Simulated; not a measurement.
# F3H5InNSi: a spread of methods and bases

Aim: run F3H5InNSi under a spread of inputs, and see what each costs and gives.

Computed with an electronic-structure code, Gaussian basis. Level: the settings change from run to run.

## Step 1: The geometry

The structure was relaxed beforehand with PBE0-D4 in a triple-zeta def2 set. In takes a core potential in def2 sets; no spin-orbit term is included.

11 atoms, charge 0, spin multiplicity 1.

Atoms are counted from 1 here; the program's logs count them from 0.

Bond lengths: F1–In2 1.945 Å, In2–F3 1.954 Å, In2–F4 1.945 Å, In2–N5 2.262 Å, N5–Si6 1.802 Å, N5–H7 1.017 Å, N5–H8 1.017 Å, Si6–H9 1.474 Å, Si6–H10 1.485 Å, Si6–H11 1.474 Å. Angles: F1–In2–F3 117.9°, F1–In2–F4 118.8°, F1–In2–N5 99.4°, F3–In2–F4 117.9°, F3–In2–N5 94.1°, F4–In2–N5 99.6°, In2–N5–Si6 113.0°, In2–N5–H7 105.8°, In2–N5–H8 105.9°, Si6–N5–H7 112.4°, Si6–N5–H8 112.4°, H7–N5–H8 106.8°, N5–Si6–H9 106.5°, N5–Si6–H10 107.8°, N5–Si6–H11 106.5°, H9–Si6–H10 110.7°, H9–Si6–H11 114.4°, H10–Si6–H11 110.7°.

## Step 2: revPBE/STO-3G

Set apart from the defaults: charge -1, multiplicity 2, D3(BJ) dispersion, the search for lower states set to full.

Contents of in.yaml:

```yaml
crystal:
  periodic: [false, false, false]
  atoms:
    - {symbol: F, position_ang: [-2.399545, -1.883236, -0.252611]}
    - {symbol: In, position_ang: [-0.466241, -1.774601, -0.066384]}
    - {symbol: F, position_ang: [0.265732, -1.495932, 1.723562]}
    - {symbol: F, position_ang: [0.653429, -2.673858, -1.378353]}
    - {symbol: N, position_ang: [-0.151981, 0.371707, -0.707313]}
    - {symbol: Si, position_ang: [0.570733, 1.395998, 0.587673]}
    - {symbol: H, position_ang: [-1.065016, 0.708556, -1.003378]}
    - {symbol: H, position_ang: [0.430610, 0.331502, -1.540201]}
    - {symbol: H, position_ang: [1.890185, 0.814187, 0.893860]}
    - {symbol: H, position_ang: [0.716881, 2.771680, 0.048784]}
    - {symbol: H, position_ang: [-0.379486, 1.377097, 1.714662]}
basis:
  gaussian: {orbitals: STO-3G}
total_charge: -1
magnetization: {spin_polarized: true, initial_magnetization: 1}
hamiltonian: {xc: {name: revPBE}, dispersion: d3bj}
scf: {lower_state_search: full}
output: {forces: true}
```

Run with:

```console
$ dft run in.yaml --threads 4 --pin off --events-out ev --progress --plain --max-ram 11315MiB
```

What it wrote, shortened:

```text
Functional definition: revPBE
  name "revPBE"
  cite "Zhang & Yang, Phys. Rev. Lett. 80, 890 (1998) doi:10.1103/PhysRevLett.80.890"
  cite "Perdew, Burke & Ernzerhof, Phys. Rev. Lett. 77, 3865 (1996) doi:10.1103/PhysRevLett.77.3865"
[...]
828 factors; integrals over basis functions are off by at most 6.0e-5 eV
[...]
mean field -172043.48755908 eV, -6322.4815525318 hartree, gradient 6.0e-5 eV, S^2 0.751045; 3 other end points of the search recorded, 0 dependent functions left out
[...]
reference -172043.48758825 eV, -6322.4815536040 hartree; 52, 51 occupied and 9, 10 virtual orbitals, 828 factors
Total energy: -172044.05073205 eV, -6322.5022487570 hartree
Atom 0 at    -2.399545    -1.883236    -0.252611 Å, force    -0.724704     0.052091    -0.053625 eV/Å
Atom 1 at    -0.466241    -1.774601    -0.066384 Å, force    -0.055120    -0.622774     0.288538 eV/Å
Atom 2 at     0.265732    -1.495932     1.723562 Å, force     0.205688     0.096068     0.490552 eV/Å
Atom 3 at     0.653429    -2.673858    -1.378353 Å, force     0.471056    -0.256980    -0.495729 eV/Å
Atom 4 at    -0.151981     0.371707    -0.707313 Å, force    -0.315744    -2.631836     0.968323 eV/Å
Atom 5 at     0.570733     1.395998     0.587673 Å, force     1.512542     1.908130     2.879141 eV/Å
Atom 6 at    -1.065016     0.708556    -1.003378 Å, force    -3.005482     1.091269    -1.281879 eV/Å
Atom 7 at     0.430610     0.331502    -1.540201 Å, force     1.726292    -0.100834    -2.982245 eV/Å
Atom 8 at     1.890185     0.814187     0.893860 Å, force    -0.379283     0.481058     0.045574 eV/Å
Atom 9 at     0.716881     2.771680     0.048784 Å, force     0.078855    -0.283378     0.409329 eV/Å
Atom 10 at    -0.379486     1.377097     1.714662 Å, force     0.485900     0.267185    -0.267980 eV/Å
Dipole moment:     0.055307     0.553823    -0.238497 e Å
```

Wall time 7 s (4 threads of Intel Xeon at 2.50GHz, shared host).

Largest force 3.771 eV/Å, ⟨S²⟩ 0.751.

## Step 3: HF/def2-TZVPP

Set apart from the defaults: atoms shaken by 0.03 Å.

Contents of in.yaml:

```yaml
crystal:
  periodic: [false, false, false]
  atoms:
    - {symbol: F, position_ang: [-2.420795, -1.886598, -0.269006]}
    - {symbol: In, position_ang: [-0.494460, -1.800916, -0.104223]}
    - {symbol: F, position_ang: [0.251083, -1.484250, 1.677808]}
    - {symbol: F, position_ang: [0.697128, -2.610249, -1.345584]}
    - {symbol: N, position_ang: [-0.115232, 0.365261, -0.774997]}
    - {symbol: Si, position_ang: [0.543981, 1.431725, 0.577421]}
    - {symbol: H, position_ang: [-1.074671, 0.758378, -1.028889]}
    - {symbol: H, position_ang: [0.454084, 0.309150, -1.519880]}
    - {symbol: H, position_ang: [1.906091, 0.806779, 0.905394]}
    - {symbol: H, position_ang: [0.725532, 2.729423, 0.062280]}
    - {symbol: H, position_ang: [-0.340680, 1.371560, 1.654477]}
basis:
  gaussian: {orbitals: def2-TZVPP}
hamiltonian: {xc: {name: HF}}
output: {forces: true}
```

The command is unchanged.

What it wrote, shortened:

```text
Functional definition: HF
  name "HF"
  cite "Fock, Z. Phys. 61, 126 (1930) doi:10.1007/BF01340294"
  parent pbe
[...]
1945 factors; their error is unknown
[...]
mean field -22697.57337944 eV, -834.1204367268 hartree, gradient 1.5e-5 eV, S^2 0.000000; 0 other end points of the search recorded, 0 dependent functions left out
[...]
reference -22697.57337944 eV, -834.1204367268 hartree; 37, 37 occupied and 249, 249 virtual orbitals, 1945 factors
Total energy: -22697.57337944 eV, -834.1204367268 hartree
Atom 0 at    -2.420795    -1.886598    -0.269006 Å, force     0.208677    -0.053256     0.005814 eV/Å
Atom 1 at    -0.494460    -1.800916    -0.104223 Å, force    -0.218901     0.692262     0.712180 eV/Å
Atom 2 at     0.251083    -1.484250     1.677808 Å, force    -0.258417    -0.170209    -0.321429 eV/Å
Atom 3 at     0.697128    -2.610249    -1.345584 Å, force     0.327039    -0.410408    -0.460610 eV/Å
Atom 4 at    -0.115232     0.365261    -0.774997 Å, force    -4.475970     1.554692     3.865904 eV/Å
Atom 5 at     0.543981     1.431725     0.577421 Å, force     2.215312    -2.543452    -1.097781 eV/Å
Atom 6 at    -1.074671     0.758378    -1.028889 Å, force     2.399015    -1.058473     0.026068 eV/Å
Atom 7 at     0.454084     0.309150    -1.519880 Å, force     1.941558     0.014868    -3.120309 eV/Å
Atom 8 at     1.906091     0.806779     0.905394 Å, force    -1.032258     0.613661    -0.212745 eV/Å
Atom 9 at     0.725532     2.729423     0.062280 Å, force     0.030080     1.343355    -0.491583 eV/Å
Atom 10 at    -0.340680     1.371560     1.654477 Å, force    -1.136135     0.016962     1.094492 eV/Å
Dipole moment:     0.089279     1.129261    -0.309759 e Å
```

Run time: 12 s. Hardware: 4 threads of Intel Xeon at 2.50GHz, shared host; peak memory 1.1 GiB.

Largest force 6.115 eV/Å, dipole 5.64 D.

## Step 4: BCCD(T)/def2-SVP

Set apart from the defaults: atoms shaken by 0.08 Å, high accuracy.

Contents of in.yaml:

```yaml
crystal:
  periodic: [false, false, false]
  atoms:
    - {symbol: F, position_ang: [-2.603655, -1.816122, -0.211001]}
    - {symbol: In, position_ang: [-0.475995, -1.699520, -0.126841]}
    - {symbol: F, position_ang: [0.195352, -1.375861, 1.723817]}
    - {symbol: F, position_ang: [0.574041, -2.662028, -1.318048]}
    - {symbol: N, position_ang: [-0.112193, 0.272619, -0.625736]}
    - {symbol: Si, position_ang: [0.506188, 1.386774, 0.590784]}
    - {symbol: H, position_ang: [-1.176356, 0.725910, -1.062236]}
    - {symbol: H, position_ang: [0.484426, 0.237316, -1.472599]}
    - {symbol: H, position_ang: [1.865810, 0.799970, 0.862270]}
    - {symbol: H, position_ang: [0.779924, 2.788542, 0.054865]}
    - {symbol: H, position_ang: [-0.407083, 1.356069, 1.682734]}
basis:
  gaussian: {orbitals: def2-SVP}
hamiltonian: {xc: {name: HF}}
correlation: {method: bccd_t}
accuracy: high
```

Same command.

What it wrote, shortened:

```text
Functional definition: HF
  name "HF"
  cite "Fock, Z. Phys. 61, 126 (1930) doi:10.1007/BF01340294"
  parent pbe
[...]
2895 factors; integrals over basis functions are off by at most 5.1e-8 eV
[...]
mean field -22680.91279728 eV, -833.5081716251 hartree, gradient 3.0e-8 eV, S^2 0.000000; 0 other end points of the search recorded, 0 dependent functions left out
13 core orbitals not correlated: weight in the atoms' cores, before any rotation towards them, 1.000 or more for the frozen orbitals, at most 0.000 for the correlated occupied ones
reference -22680.91279728 eV, -833.5081716251 hartree; 24, 24 occupied and 88, 88 virtual orbitals, 2895 factors
second order -25.61702671 eV of doubles, -0.00000000 eV of singles
cycle   1  -25.73821612 eV  change   -1.2e-1 eV  update   1.4e-1
[...]
cycle  23  -26.53042506 eV  change    1.9e-9 eV  update   2.1e-9
perturbative correction -0.60168488 eV, -0.0221115116 hartree
Total energy: -22708.04490723 eV, -834.5052582749 hartree
```

Run time: 1.7 min. Hardware: 4 threads of Intel Xeon at 2.50GHz, shared host; peak memory 2.1 GiB.

## Step 5: MP2/x2c-TZVPPall

Set apart from the defaults: coordinates scaled by 1.05, relativity set to none, correlated electrons set to outside_noble_gas.

Contents of in.yaml:

```yaml
crystal:
  periodic: [false, false, false]
  atoms:
    - {symbol: F, position_ang: [-2.519523, -1.977398, -0.265242]}
    - {symbol: In, position_ang: [-0.489553, -1.863331, -0.069703]}
    - {symbol: F, position_ang: [0.279019, -1.570729, 1.809740]}
    - {symbol: F, position_ang: [0.686101, -2.807551, -1.447271]}
    - {symbol: N, position_ang: [-0.159581, 0.390292, -0.742679]}
    - {symbol: Si, position_ang: [0.599270, 1.465798, 0.617056]}
    - {symbol: H, position_ang: [-1.118267, 0.743984, -1.053547]}
    - {symbol: H, position_ang: [0.452140, 0.348077, -1.617211]}
    - {symbol: H, position_ang: [1.984694, 0.854897, 0.938553]}
    - {symbol: H, position_ang: [0.752725, 2.910264, 0.051223]}
    - {symbol: H, position_ang: [-0.398461, 1.445952, 1.800395]}
basis:
  gaussian: {orbitals: x2c-TZVPPall}
hamiltonian: {xc: {name: HF}, pseudopotentials: {relativity: none}}
correlation: {method: mp2, electrons: outside_noble_gas}
output: {forces: true}
```

The command is unchanged.

What it wrote, shortened:

```text
Functional definition: HF
  name "HF"
  cite "Fock, Z. Phys. 61, 126 (1930) doi:10.1007/BF01340294"
  parent pbe
[...]
2019 factors; integrals over basis functions are off by at most 8.7e-4 eV
[...]
mean field -170852.17776425 eV, -6278.7017250706 hartree, gradient 5.7e-6 eV, S^2 0.000000; 0 other end points of the search recorded, 0 dependent functions left out
32 core orbitals not correlated, not the lowest: weight in the atoms' cores, before any rotation towards them, 0.887 or more for the frozen orbitals, at most 0.092 for the correlated occupied ones
reference -170852.17776425 eV, -6278.7017250706 hartree; 19, 19 occupied and 245, 245 virtual orbitals, 2019 factors
second order -32.62712393 eV of doubles, -0.00000000 eV of singles
[...]
WARN: the results are in doubt because the basis set is contracted for relativity, which is off
Total energy: -170884.80488818 eV, -6279.9007497596 hartree
[...]
Atom 1 at    -0.489553    -1.863331    -0.069703 Å, force     0.251386     1.983620    -0.665273 eV/Å
Atom 2 at     0.279019    -1.570729     1.809740 Å, force    -2.120030    -0.912426    -5.108893 eV/Å
Atom 3 at     0.686101    -2.807551    -1.447271 Å, force    -3.236310     2.677336     3.932019 eV/Å
Atom 4 at    -0.159581     0.390292    -0.742679 Å, force    -0.327838    -1.939487     0.454685 eV/Å
Atom 5 at     0.599270     1.465798     0.617056 Å, force    -0.309658    -0.316270    -0.630001 eV/Å
Atom 6 at    -1.118267     0.743984    -1.053547 Å, force     1.834235    -0.924096     0.527814 eV/Å
Atom 7 at     0.452140     0.348077    -1.617211 Å, force    -1.315955    -0.132245     1.660569 eV/Å
Atom 8 at     1.984694     0.854897     0.938553 Å, force    -1.316810     0.518850    -0.283689 eV/Å
Atom 9 at     0.752725     2.910264     0.051223 Å, force    -0.107186    -1.272757     0.573018 eV/Å
Atom 10 at    -0.398461     1.445952     1.800395 Å, force     0.936316    -0.038964    -1.098172 eV/Å
Dipole moment:     0.217282     1.230781    -0.266969 e Å
In doubt: the basis set is contracted for relativity, which is off
```

Wall time 46 s (4 threads of Intel Xeon at 2.50GHz, shared host); peak memory 1.2 GiB.

Largest force 5.758 eV/Å, dipole 6.14 D. The log holds a warning on this run.

## Step 6: LC-wPBE/def2-TZVP

Options: density fitting with def2-universal-jkfit.

Contents of in.yaml:

```yaml
crystal:
  periodic: [false, false, false]
  atoms:
    - {symbol: F, position_ang: [-2.399545, -1.883236, -0.252611]}
    - {symbol: In, position_ang: [-0.466241, -1.774601, -0.066384]}
    - {symbol: F, position_ang: [0.265732, -1.495932, 1.723562]}
    - {symbol: F, position_ang: [0.653429, -2.673858, -1.378353]}
    - {symbol: N, position_ang: [-0.151981, 0.371707, -0.707313]}
    - {symbol: Si, position_ang: [0.570733, 1.395998, 0.587673]}
    - {symbol: H, position_ang: [-1.065016, 0.708556, -1.003378]}
    - {symbol: H, position_ang: [0.430610, 0.331502, -1.540201]}
    - {symbol: H, position_ang: [1.890185, 0.814187, 0.893860]}
    - {symbol: H, position_ang: [0.716881, 2.771680, 0.048784]}
    - {symbol: H, position_ang: [-0.379486, 1.377097, 1.714662]}
basis:
  gaussian: {orbitals: def2-TZVP, fitting: {mean_field: def2-universal-jkfit}}
hamiltonian: {xc: {name: LC-wPBE}}
output: {forces: true}
```

Same command.

What it wrote, shortened:

```text
Functional definition: LC-wPBE
  name "LC-wPBE"
  cite "Vydrov & Scuseria, J. Chem. Phys. 125, 234109 (2006) doi:10.1063/1.2409292"
  cite "Heyd & Scuseria, J. Chem. Phys. 120, 7274 (2004) doi:10.1063/1.1668634"
  cite "Ernzerhof & Perdew, J. Chem. Phys. 109, 3313 (1998) doi:10.1063/1.476928"
  cite "Perdew, Burke & Ernzerhof, Phys. Rev. Lett. 77, 3865 (1996) doi:10.1103/PhysRevLett.77.3865"
  parent pbe
[...]
744 factors; integrals over basis functions are off by at most 1.6e0 eV
744 factors; integrals over basis functions are off by at most 3.1e-5 eV
[...]
mean field -22775.39682455 eV, -836.9803955838 hartree, gradient 8.1e-5 eV, S^2 0.000000; 0 other end points of the search recorded, 0 dependent functions left out
[...]
reference -22775.39682456 eV, -836.9803955843 hartree; 37, 37 occupied and 204, 204 virtual orbitals, 744 factors
[...]
Atom 1 at    -0.466241    -1.774601    -0.066384 Å, force     0.017583     0.100526    -0.018950 eV/Å
Atom 2 at     0.265732    -1.495932     1.723562 Å, force    -0.042393    -0.030491    -0.094080 eV/Å
Atom 3 at     0.653429    -2.673858    -1.378353 Å, force    -0.067313     0.044524     0.076294 eV/Å
Atom 4 at    -0.151981     0.371707    -0.707313 Å, force    -0.002673    -0.039333     0.017159 eV/Å
Atom 5 at     0.570733     1.395998     0.587673 Å, force    -0.002259    -0.024241     0.013420 eV/Å
Atom 6 at    -1.065016     0.708556    -1.003378 Å, force     0.011190    -0.010127     0.021550 eV/Å
Atom 7 at     0.430610     0.331502    -1.540201 Å, force     0.000152    -0.007685     0.025350 eV/Å
Atom 8 at     1.890185     0.814187     0.893860 Å, force    -0.064971     0.038731    -0.013306 eV/Å
Atom 9 at     0.716881     2.771680     0.048784 Å, force    -0.012665    -0.079126     0.018229 eV/Å
Atom 10 at    -0.379486     1.377097     1.714662 Å, force     0.052962     0.009991    -0.055600 eV/Å
Dipole moment:     0.188624     1.160317    -0.296910 e Å
```

Wall time 8 s (4 threads of Intel Xeon at 2.50GHz, shared host); peak memory 0.66 GiB.

Largest force 0.111 eV/Å, dipole 5.82 D.

## Step 7: HF/def2-TZVPP

Options: multiplicity 3, a grid of angular degree 47, high accuracy, the search for lower states set to off.

in.yaml: that of step 6 with these lines changed.

```diff
@@ -15,4 +15,7 @@
 basis:
-  gaussian: {orbitals: def2-TZVP, fitting: {mean_field: def2-universal-jkfit}}
-hamiltonian: {xc: {name: LC-wPBE}}
+  gaussian: {orbitals: def2-TZVPP, final_grid: {core_spheres: 20, valence_spheres: 16, degree: 47}}
+magnetization: {spin_polarized: true, initial_magnetization: 2}
+hamiltonian: {xc: {name: HF}}
+accuracy: high
+scf: {lower_state_search: off}
 output: {forces: true}
```

The command is unchanged.

What it wrote, shortened:

```text
Functional definition: HF
  name "HF"
  cite "Fock, Z. Phys. 61, 126 (1930) doi:10.1007/BF01340294"
  parent pbe
[...]
5150 factors; integrals over basis functions are off by at most 4.8e-8 eV
[...]
mean field -22690.31434268 eV, -833.8536720459 hartree, gradient 2.6e-8 eV, S^2 2.015071; 0 other end points of the search recorded, 0 dependent functions left out
[...]
reference -22690.31434268 eV, -833.8536720459 hartree; 38, 36 occupied and 248, 250 virtual orbitals, 5150 factors
Total energy: -22690.31434268 eV, -833.8536720459 hartree
Atom 0 at    -2.399545    -1.883236    -0.252611 Å, force     0.268127    -0.029307     0.088388 eV/Å
Atom 1 at    -0.466241    -1.774601    -0.066384 Å, force    -0.547347    -3.107209     0.661359 eV/Å
Atom 2 at     0.265732    -1.495932     1.723562 Å, force    -0.086628     0.030622    -0.250317 eV/Å
Atom 3 at     0.653429    -2.673858    -1.378353 Å, force    -0.137365     0.072064     0.236789 eV/Å
Atom 4 at    -0.151981     0.371707    -0.707313 Å, force     0.356078     4.059610    -1.842360 eV/Å
Atom 5 at     0.570733     1.395998     0.587673 Å, force     1.371029     0.827835     3.225701 eV/Å
Atom 6 at    -1.065016     0.708556    -1.003378 Å, force    -1.342671    -0.493004    -0.213119 eV/Å
Atom 7 at     0.430610     0.331502    -1.540201 Å, force     0.577009    -0.976515    -0.903867 eV/Å
Atom 8 at     1.890185     0.814187     0.893860 Å, force    -0.328268     0.097964    -0.170468 eV/Å
Atom 9 at     0.716881     2.771680     0.048784 Å, force    -0.289918    -0.459225    -0.485619 eV/Å
Atom 10 at    -0.379486     1.377097     1.714662 Å, force     0.159954    -0.022837    -0.346486 eV/Å
Dipole moment:     0.309201     1.309495    -0.057230 e Å
Checks for a lower state left out: stability, starts, cluster_reference, orbital_swaps, neighbouring_geometries, increment
```

Run time: 76 s. Hardware: 4 threads of Intel Xeon at 2.50GHz, shared host; peak memory 2.1 GiB.

Largest force 4.472 eV/Å, dipole 6.47 D, ⟨S²⟩ 2.015.

## Step 8: wB97X-V/def2-TZVPD

Options: coordinates scaled by 1.25, a point charge of 0.50 e beside it.

Contents of in.yaml:

```yaml
crystal:
  periodic: [false, false, false]
  atoms:
    - {symbol: F, position_ang: [-2.999432, -2.354045, -0.315764]}
    - {symbol: In, position_ang: [-0.582801, -2.218251, -0.082980]}
    - {symbol: F, position_ang: [0.332165, -1.869916, 2.154452]}
    - {symbol: F, position_ang: [0.816786, -3.342322, -1.722941]}
    - {symbol: N, position_ang: [-0.189977, 0.464633, -0.884142]}
    - {symbol: Si, position_ang: [0.713417, 1.744997, 0.734591]}
    - {symbol: H, position_ang: [-1.331270, 0.885695, -1.254223]}
    - {symbol: H, position_ang: [0.538262, 0.414378, -1.925252]}
    - {symbol: H, position_ang: [2.362731, 1.017734, 1.117325]}
    - {symbol: H, position_ang: [0.896101, 3.464600, 0.060980]}
    - {symbol: H, position_ang: [-0.474358, 1.721372, 2.143327]}
basis:
  gaussian: {orbitals: def2-TZVPD, point_charges: [{charge: 0.50, position_ang: [5.936, -0.618, 0.773]}]}
hamiltonian: {xc: {name: wB97X-V}}
output: {forces: true}
```

The command is unchanged.

What it wrote, shortened:

```text
Functional definition: wB97X-V
  name "wB97X-V"
  cite "Mardirossian & Head-Gordon, Phys. Chem. Chem. Phys. 16, 9904 (2014) doi:10.1039/C3CP54374A"
  cite "Becke, J. Chem. Phys. 107, 8554 (1997) doi:10.1063/1.475007"
  cite "Vydrov & Van Voorhis, J. Chem. Phys. 133, 244103 (2010) doi:10.1063/1.3521275"
[...]
      + integral(e_c_pw_opposite_spin*poly(b97_u_opposite, cos0, cos1)) + vv10(b, c)
1802 factors; their error is unknown
572 factors; integrals over basis functions are off by at most 2.9e-5 eV
[...]
mean field -22766.99619060 eV, -836.6716779803 hartree, gradient 3.5e-5 eV, S^2 0.000000; 0 other end points of the search recorded, 0 dependent functions left out
[...]
reference -22766.99618700 eV, -836.6716778480 hartree; 37, 37 occupied and 264, 264 virtual orbitals, 1802 factors
Total energy: -22766.99618700 eV, -836.6716778480 hartree
[...]
Atom 1 at    -0.582801    -2.218251    -0.082980 Å, force    -0.176434     0.256935    -0.107044 eV/Å
Atom 2 at     0.332165    -1.869916     2.154452 Å, force    -1.249309    -0.405070    -3.361920 eV/Å
Atom 3 at     0.816786    -3.342322    -1.722941 Å, force    -2.069439     1.784834     2.551925 eV/Å
Atom 4 at    -0.189977     0.464633    -0.884142 Å, force    -0.474187     1.262237    -2.419621 eV/Å
Atom 5 at     0.713417     1.744997     0.734591 Å, force    -0.369644     0.070116    -0.419724 eV/Å
Atom 6 at    -1.331270     0.885695    -1.254223 Å, force     4.869085    -1.553512     1.427051 eV/Å
Atom 7 at     0.538262     0.414378    -1.925252 Å, force    -3.133453     0.459379     4.271830 eV/Å
Atom 8 at     2.362731     1.017734     1.117325 Å, force    -3.102572     1.229611    -0.779095 eV/Å
Atom 9 at     0.896101     3.464600     0.060980 Å, force    -0.323991    -3.202418     1.160392 eV/Å
Atom 10 at    -0.474358     1.721372     2.143327 Å, force     2.218256    -0.098192    -2.699745 eV/Å
Dipole moment:     0.145895     1.625410    -0.199441 e Å
```

Wall time 38 s (4 threads of Intel Xeon at 2.50GHz, shared host); peak memory 1.5 GiB.

Largest force 5.318 eV/Å, dipole 7.90 D.

## Step 9: All runs side by side

| level | charge | multiplicity | geometry | functions | energy (eV) | time |
| --- | --- | --- | --- | --- | --- | --- |
| revPBE/STO-3G | -1 | 2 | relaxed | 61 | -172044.051 | 7 s |
| HF/def2-TZVPP | 0 | 1 | shaken | 286 | -22697.573 | 12 s |
| BCCD(T)/def2-SVP | 0 | 1 | shaken | 125 | -22708.045 | 1.7 min |
| MP2/x2c-TZVPPall | 0 | 1 | scaled | 296 | -170884.805 | 46 s |
| LC-wPBE/def2-TZVP | 0 | 1 | relaxed | 241 | -22775.397 | 8 s |
| HF/def2-TZVPP | 0 | 3 | relaxed | 286 | -22690.314 | 76 s |
| wB97X-V/def2-TZVPD | 0 | 1 | scaled, point charge | 301 | -22766.996 | 38 s |

## Step 10: Outcome

```
quantity                      value
    runs                          7
quickest         revPBE/STO-3G, 7 s
 slowest  BCCD(T)/def2-SVP, 1.7 min
```

What this shows: The runs differ in state or geometry as well as level, so their energies can't be set against each other. BCCD(T)/def2-SVP took 15 times as long as revPBE/STO-3G. The jobs differ in tasks and options as well as level. At the PBE0-D4/def2-TZVP geometry and in the same state, the sound runs without point charges leave forces up to 0.11 eV/Å (LC-wPBE/def2-TZVP), against 6.1 eV/Å where the atoms were moved.
